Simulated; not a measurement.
# CH₈BNSi: one molecule under many settings

How do the results and run time of CH₈BNSi respond when the settings are drawn wide?

Method: the settings change from run to run; program: unnamed code, Gaussian basis.

## Step 1: The molecule

The structure was relaxed beforehand with PBE0-D4 in a triple-zeta def2 set.

SMILES `CNB[SiH3]`, 12 atoms, charge 0, spin multiplicity 1.

Atoms are counted from 1 here; the program's logs count them from 0.

Bond lengths: C1–N2 1.447 Å, C1–H5 1.094 Å, C1–H6 1.089 Å, C1–H7 1.094 Å, N2–B3 1.384 Å, N2–H8 1.009 Å, B3–Si4 2.014 Å, B3–H9 1.201 Å, Si4–H10 1.492 Å, Si4–H11 1.492 Å, Si4–H12 1.495 Å. Angles: N2–C1–H5 111.3°, N2–C1–H6 109.0°, N2–C1–H7 111.3°, H5–C1–H6 108.5°, H5–C1–H7 108.1°, H6–C1–H7 108.5°, C1–N2–B3 127.0°, C1–N2–H8 113.5°, B3–N2–H8 119.5°, N2–B3–Si4 120.4°, N2–B3–H9 117.4°, Si4–B3–H9 122.1°, B3–Si4–H10 111.7°, B3–Si4–H11 111.7°, B3–Si4–H12 111.8°, H10–Si4–H11 106.9°, H10–Si4–H12 107.3°, H11–Si4–H12 107.2°.

Coordinates:

```mol
CH8BNSi
  3D, bonds by distance, orders not assigned

 12 11  0  0  0  0  0  0  0  0999 V2000
   -0.5367    2.0382    0.2899 C   0  0
   -0.4401    0.5952    0.2628 N   0  0
    0.5548   -0.1618   -0.3302 B   0  0
    0.4933   -2.1733   -0.2468 Si  0  0
   -1.4561    2.3845   -0.1918 H   0  0
    0.3137    2.4600   -0.2443 H   0  0
   -0.5261    2.4184    1.3157 H   0  0
   -1.1999    0.1319    0.7393 H   0  0
    1.4408    0.4277   -0.8870 H   0  0
    0.4472   -2.7811   -1.6082 H   0  0
    1.6946   -2.7339    0.4370 H   0  0
   -0.7085   -2.6610    0.4975 H   0  0
  1  2  8  0
  2  3  8  0
  3  4  8  0
  1  5  8  0
  1  6  8  0
  1  7  8  0
  2  8  8  0
  3  9  8  0
  4 10  8  0
  4 11  8  0
  4 12  8  0
M  END
```

## Step 2: B3LYP/cc-pVDZ

Set apart from the defaults: atoms shaken by 0.08 Å, D3(BJ) dispersion.

Input file in.yaml:

```yaml
crystal:
  periodic: [false, false, false]
  atoms:
    - {symbol: C, position_ang: [-0.547371, 2.027073, 0.296987]}
    - {symbol: N, position_ang: [-0.417146, 0.655104, 0.090624]}
    - {symbol: B, position_ang: [0.481804, -0.275498, -0.393421]}
    - {symbol: Si, position_ang: [0.508742, -2.095362, -0.207230]}
    - {symbol: H, position_ang: [-1.397255, 2.361154, -0.204382]}
    - {symbol: H, position_ang: [0.287611, 2.415867, -0.279695]}
    - {symbol: H, position_ang: [-0.487279, 2.481760, 1.405059]}
    - {symbol: H, position_ang: [-1.160919, 0.160105, 0.779891]}
    - {symbol: H, position_ang: [1.527381, 0.403750, -0.793675]}
    - {symbol: H, position_ang: [0.526622, -2.737596, -1.620088]}
    - {symbol: H, position_ang: [1.700645, -2.745319, 0.422459]}
    - {symbol: H, position_ang: [-0.776744, -2.685168, 0.371912]}
basis:
  gaussian: {orbitals: cc-pVDZ}
hamiltonian: {xc: {name: B3LYP}, dispersion: d3bj}
```

Launch:

```bash
$ dft run in.yaml --threads 2 --pin off --events-out ev --progress --plain --max-ram 4352MiB
```

Log:

```text
Functional definition: B3LYP
  name "B3LYP"
  cite "Stephens, Devlin, Chabalowski & Frisch, J. Phys. Chem. 98, 11623 (1994) doi:10.1021/j100096a001"
  cite "Becke, Phys. Rev. A 38, 3098 (1988) doi:10.1103/PhysRevA.38.3098"
  cite "Lee, Yang & Parr, Phys. Rev. B 37, 785 (1988) doi:10.1103/PhysRevB.37.785"
  cite "Vosko, Wilk & Nusair, Can. J. Phys. 58, 1200 (1980) doi:10.1139/p80-159"
  parameter a0 = 0.2
  parameter ax = 0.72
  parameter ac = 0.81
  exchange = (1 - a0 - ax)*slater_x + ax*b88_x + a0*exact_x
  correlation = (1 - ac)*vwn_rpa_c + ac*lyp_c
1268 factors; their error is unknown
mean field evaluation 1: about -11205.4035 eV, gradient 4.9e1 eV
mean field evaluation 2: about -11196.2055 eV, gradient 7.9e1 eV
mean field evaluation 4: about -11211.2305 eV, gradient 2.9e0 eV
mean field evaluation 8: about -11211.2577 eV, gradient 3.8e-2 eV
mean field evaluation 16: about -11211.2849 eV, gradient 8.3e-5 eV
mean field -11211.28491285 eV, -412.0071212653 hartree, gradient 8.3e-5 eV, S^2 0.000000; 0 other end points of the search recorded, 0 dependent functions left out
reference -11211.28519615 eV, -412.0071316766 hartree; 20, 20 occupied and 80, 80 virtual orbitals, 1268 factors
Total energy: -11211.66086959 eV, -412.0209374209 hartree
```

Run time: 1.6 s. Hardware: 2 threads of Arm Neoverse V1, shared host.

## Step 3: revPBE0/aug-cc-pVDZ

This run has atoms shaken by 0.03 Å, finite nuclei, D4 dispersion, high accuracy.

Input file in.yaml:

```yaml
crystal:
  periodic: [false, false, false]
  atoms:
    - {symbol: C, position_ang: [-0.559989, 2.009283, 0.230679]}
    - {symbol: N, position_ang: [-0.417161, 0.607669, 0.251687]}
    - {symbol: B, position_ang: [0.603404, -0.152163, -0.315308]}
    - {symbol: Si, position_ang: [0.498282, -2.151621, -0.243441]}
    - {symbol: H, position_ang: [-1.505688, 2.359486, -0.152994]}
    - {symbol: H, position_ang: [0.312577, 2.472713, -0.209040]}
    - {symbol: H, position_ang: [-0.520370, 2.418041, 1.381619]}
    - {symbol: H, position_ang: [-1.219000, 0.133622, 0.673132]}
    - {symbol: H, position_ang: [1.437514, 0.419364, -0.902066]}
    - {symbol: H, position_ang: [0.485120, -2.836633, -1.622434]}
    - {symbol: H, position_ang: [1.706358, -2.712608, 0.475424]}
    - {symbol: H, position_ang: [-0.723809, -2.656062, 0.481214]}
basis:
  gaussian: {orbitals: aug-cc-pVDZ, nuclear_model: gaussian}
hamiltonian: {xc: {name: revPBE0}, dispersion: d4}
accuracy: high
output: {forces: true}
```

The command is unchanged.

Log, shortened:

```text
Functional definition: revPBE0
  name "revPBE0"
  cite "Zhang & Yang, Phys. Rev. Lett. 80, 890 (1998) doi:10.1103/PhysRevLett.80.890"
  cite "Adamo & Barone, J. Chem. Phys. 110, 6158 (1999) doi:10.1063/1.478522"
  cite "Perdew, Burke & Ernzerhof, Phys. Rev. Lett. 77, 3865 (1996) doi:10.1103/PhysRevLett.77.3865"
[...]
3360 factors; integrals over basis functions are off by at most 3.8e-9 eV
[...]
mean field -11209.09276125 eV, -411.9265611799 hartree, gradient 2.5e-8 eV, S^2 0.000000; 0 other end points of the search recorded, 0 dependent functions left out
[...]
reference -11209.09277331 eV, -411.9265616232 hartree; 20, 20 occupied and 148, 148 virtual orbitals, 3360 factors
Total energy: -11209.56549050 eV, -411.9439336595 hartree
Atom 0 at    -0.559989     2.009283     0.230679 Å, force     0.614279     1.813973     3.855572 eV/Å
[...]
Atom 2 at     0.603404    -0.152163    -0.315308 Å, force    -0.916340    -0.236863     0.121003 eV/Å
Atom 3 at     0.498282    -2.151621    -0.243441 Å, force     0.241921    -0.715838    -0.283709 eV/Å
Atom 4 at    -1.505688     2.359486    -0.152994 Å, force    -0.426793     0.179447    -0.561224 eV/Å
Atom 5 at     0.312577     2.472713    -0.209040 Å, force     0.133251     0.238028    -0.622851 eV/Å
Atom 6 at    -0.520370     2.418041     1.381619 Å, force    -0.229903    -0.734813    -2.374577 eV/Å
Atom 7 at    -1.219000     0.133622     0.673132 Å, force     0.432566     0.092540    -0.081847 eV/Å
Atom 8 at     1.437514     0.419364    -0.902066 Å, force     0.793070     0.474182    -0.333982 eV/Å
Atom 9 at     0.485120    -2.836633    -1.622434 Å, force     0.005978     0.362479     0.455516 eV/Å
Atom 10 at     1.706358    -2.712608     0.475424 Å, force    -0.127841     0.011225    -0.047005 eV/Å
Atom 11 at    -0.723809    -2.656062     0.481214 Å, force    -0.003126     0.065776     0.022008 eV/Å
Dipole moment:    -0.296114     0.440394     0.126268 e Å
```

Wall time 20 s (2 threads of Arm Neoverse V1, shared host); peak memory 0.88 GiB.

Largest force 4.305 eV/Å, dipole 2.62 D.

## Step 4: RPA/def2-SVPD

Options: a grid of angular degree 23, correlated electrons set to all, high accuracy.

Input file in.yaml:

```yaml
crystal:
  periodic: [false, false, false]
  atoms:
    - {symbol: C, position_ang: [-0.536749, 2.038206, 0.289886]}
    - {symbol: N, position_ang: [-0.440096, 0.595162, 0.262751]}
    - {symbol: B, position_ang: [0.554774, -0.161793, -0.330249]}
    - {symbol: Si, position_ang: [0.493299, -2.173275, -0.246810]}
    - {symbol: H, position_ang: [-1.456057, 2.384455, -0.191785]}
    - {symbol: H, position_ang: [0.313745, 2.460033, -0.244291]}
    - {symbol: H, position_ang: [-0.526134, 2.418449, 1.315737]}
    - {symbol: H, position_ang: [-1.199887, 0.131883, 0.739297]}
    - {symbol: H, position_ang: [1.440775, 0.427741, -0.887044]}
    - {symbol: H, position_ang: [0.447215, -2.781084, -1.608214]}
    - {symbol: H, position_ang: [1.694597, -2.733916, 0.436981]}
    - {symbol: H, position_ang: [-0.708482, -2.660959, 0.497540]}
basis:
  gaussian: {orbitals: def2-SVPD, final_grid: {core_spheres: 8, valence_spheres: 7, degree: 23}}
hamiltonian: {xc: {name: r2SCAN}}
correlation: {method: rpa, electrons: all}
accuracy: high
```

The command is unchanged.

Log:

```text
Functional definition: r2SCAN
  name "r2SCAN"
  cite "Furness, Kaplan, Ning, Perdew & Sun, J. Phys. Chem. Lett. 11, 8208 (2020) doi:10.1021/acs.jpclett.0c02405"
  cite "Furness, Kaplan, Ning, Perdew & Sun, J. Phys. Chem. Lett. 11, 9248 (2020) doi:10.1021/acs.jpclett.0c03077"
  parent r2scan
  parameter k0 = 0.174
  parameter k1 = 0.065
  parameter a1 = 4.9479
  exchange = r2scan_x(k0 = k0, k1 = k1, a1 = a1)
  correlation = r2scan_c
3060 factors; integrals over basis functions are off by at most 3.6e-9 eV
mean field evaluation 1: about -11198.0273 eV, gradient 5.1e1 eV
mean field evaluation 2: about -11198.0235 eV, gradient 5.1e1 eV
mean field evaluation 4: about -11203.5488 eV, gradient 1.7e1 eV
mean field evaluation 8: about -11204.3010 eV, gradient 1.8e-1 eV
mean field evaluation 16: about -11204.3011 eV, gradient 7.3e-6 eV
mean field -11204.30106979 eV, -411.7504697666 hartree, gradient 3.9e-8 eV, S^2 0.000000; 0 other end points of the search recorded, 0 dependent functions left out
reference -11167.93304767 eV, -410.4139696049 hartree; 20, 20 occupied and 128, 128 virtual orbitals, 3060 factors
Total energy: -11193.16376927 eV, -411.3411815217 hartree
```

Wall time 19 s (2 threads of Arm Neoverse V1, shared host); peak memory 0.99 GiB.

## Step 5: PBE/def2-TZVP

Options: charge +1, multiplicity 2, coordinates scaled by 0.96, density fitting with cc-pVTZ-jkfit, D4 dispersion, the search for lower states set to light.

Input file in.yaml:

```yaml
crystal:
  periodic: [false, false, false]
  atoms:
    - {symbol: C, position_ang: [-0.515279, 1.956678, 0.278290]}
    - {symbol: N, position_ang: [-0.422492, 0.571355, 0.252241]}
    - {symbol: B, position_ang: [0.532583, -0.155322, -0.317039]}
    - {symbol: Si, position_ang: [0.473567, -2.086344, -0.236938]}
    - {symbol: H, position_ang: [-1.397815, 2.289077, -0.184114]}
    - {symbol: H, position_ang: [0.301195, 2.361632, -0.234519]}
    - {symbol: H, position_ang: [-0.505089, 2.321711, 1.263108]}
    - {symbol: H, position_ang: [-1.151892, 0.126608, 0.709725]}
    - {symbol: H, position_ang: [1.383144, 0.410631, -0.851563]}
    - {symbol: H, position_ang: [0.429327, -2.669840, -1.543885]}
    - {symbol: H, position_ang: [1.626813, -2.624559, 0.419502]}
    - {symbol: H, position_ang: [-0.680143, -2.554521, 0.477638]}
basis:
  gaussian: {orbitals: def2-TZVP, fitting: {mean_field: cc-pVTZ-jkfit}}
total_charge: 1
magnetization: {spin_polarized: true, initial_magnetization: 1}
hamiltonian: {xc: {name: PBE}, dispersion: d4}
scf: {lower_state_search: light}
```

Launched as before.

Log:

```text
Functional definition: PBE
  name "PBE"
  cite "Perdew, Burke & Ernzerhof, Phys. Rev. Lett. 77, 3865 (1996) doi:10.1103/PhysRevLett.77.3865"
  parent pbe
  parameter kappa = 0.804
  parameter beta = 0.06672455060314922
  exchange = pbe_x(kappa = kappa, mu = beta*pi^2/3)
  correlation = pbe_c(beta = beta)
598 factors; integrals over basis functions are off by at most 4.7e-1 eV
mean field evaluation 1: about -11168.5419 eV, gradient 7.2e1 eV
mean field evaluation 2: about -10887.7286 eV, gradient 1.8e2 eV
mean field evaluation 4: about -11187.1486 eV, gradient 3.3e1 eV
mean field evaluation 8: about -11193.8290 eV, gradient 6.6e0 eV
mean field evaluation 16: about -11194.0396 eV, gradient 3.8e0 eV
mean field evaluation 32: about -11194.1307 eV, gradient 3.3e-6 eV
mean field -11194.13072996 eV, -411.3767166716 hartree, gradient 3.3e-6 eV, S^2 0.752663; 5 other end points of the search recorded, 0 dependent functions left out
reference -11194.13077828 eV, -411.3767184473 hartree; 20, 19 occupied and 158, 159 virtual orbitals, 598 factors
Total energy: -11194.30609946 eV, -411.3831613818 hartree
```

Wall time 15 s (2 threads of Arm Neoverse V1, shared host).

⟨S²⟩ 0.753.

## Step 6: BHLYP/cc-pVTZ-DK

Set apart from the defaults: atoms shaken by 0.15 Å, density fitting with def2-universal-jkfit, D3(BJ) dispersion, high accuracy.

Input file in.yaml:

```yaml
crystal:
  periodic: [false, false, false]
  atoms:
    - {symbol: C, position_ang: [-0.764458, 2.114343, 0.214799]}
    - {symbol: N, position_ang: [-0.287905, 0.339764, 0.025932]}
    - {symbol: B, position_ang: [0.802816, -0.090330, -0.485390]}
    - {symbol: Si, position_ang: [0.753364, -2.019468, -0.361032]}
    - {symbol: H, position_ang: [-1.227517, 2.225639, -0.319638]}
    - {symbol: H, position_ang: [0.505430, 2.096067, -0.443600]}
    - {symbol: H, position_ang: [-0.423325, 2.364920, 1.122212]}
    - {symbol: H, position_ang: [-0.998427, 0.057079, 0.812461]}
    - {symbol: H, position_ang: [1.636979, 0.408182, -0.844755]}
    - {symbol: H, position_ang: [0.403519, -2.805279, -1.692513]}
    - {symbol: H, position_ang: [1.548589, -2.745071, 0.499160]}
    - {symbol: H, position_ang: [-0.667631, -2.449155, 0.323478]}
basis:
  gaussian: {orbitals: cc-pVTZ-DK, fitting: {mean_field: def2-universal-jkfit}}
hamiltonian: {xc: {name: BHLYP}, dispersion: d3bj}
accuracy: high
output: {forces: true}
```

Same command.

Log, shortened:

```text
Functional definition: BHLYP
  name "BHLYP"
  cite "Becke, J. Chem. Phys. 98, 1372 (1993) doi:10.1063/1.464304"
  cite "Becke, Phys. Rev. A 38, 3098 (1988) doi:10.1103/PhysRevA.38.3098"
  cite "Lee, Yang & Parr, Phys. Rev. B 37, 785 (1988) doi:10.1103/PhysRevB.37.785"
[...]
499 factors; integrals over basis functions are off by at most 1.2e0 eV
[...]
mean field -11218.44301341 eV, -412.2701766091 hartree, gradient 9.7e-8 eV, S^2 0.000000; 0 other end points of the search recorded, 0 dependent functions left out
[...]
reference -11218.44304612 eV, -412.2701778112 hartree; 20, 20 occupied and 216, 216 virtual orbitals, 499 factors
Total energy: -11218.76087280 eV, -412.2818577260 hartree
Relativity: scalar
Atom 0 at    -0.764458     2.114343     0.214799 Å, force    35.231706   -11.856519    24.227149 eV/Å
Atom 1 at    -0.287905     0.339764     0.025932 Å, force    -8.696847     5.557278     6.259440 eV/Å
Atom 2 at     0.802816    -0.090330    -0.485390 Å, force    -0.068512    -4.462125     0.527633 eV/Å
Atom 3 at     0.753364    -2.019468    -0.361032 Å, force    -4.292838    -2.323360    -1.349953 eV/Å
Atom 4 at    -1.227517     2.225639    -0.319638 Å, force   -28.371538     7.244610   -30.272281 eV/Å
Atom 5 at     0.505430     2.096067    -0.443600 Å, force    -4.036296     1.769881     1.788021 eV/Å
Atom 6 at    -0.423325     2.364920     1.122212 Å, force    -0.461725     1.122937     2.860708 eV/Å
Atom 7 at    -0.998427     0.057079     0.812461 Å, force     2.566078    -0.746752    -3.280667 eV/Å
Atom 8 at     1.636979     0.408182    -0.844755 Å, force     3.803559     3.201852    -2.229437 eV/Å
Atom 9 at     0.403519    -2.805279    -1.692513 Å, force     0.973617     0.792394     0.987296 eV/Å
Atom 10 at     1.548589    -2.745071     0.499160 Å, force     1.939849    -1.113190     1.027320 eV/Å
Atom 11 at    -0.667631    -2.449155     0.323478 Å, force     1.412947     0.812993    -0.545230 eV/Å
Dipole moment:    -0.099904     0.636941     0.254647 e Å
```

It took 8 s on 2 threads of Arm Neoverse V1, shared host.

Largest force 44.371 eV/Å, dipole 3.33 D.

(Continued in part 2 of 2.)
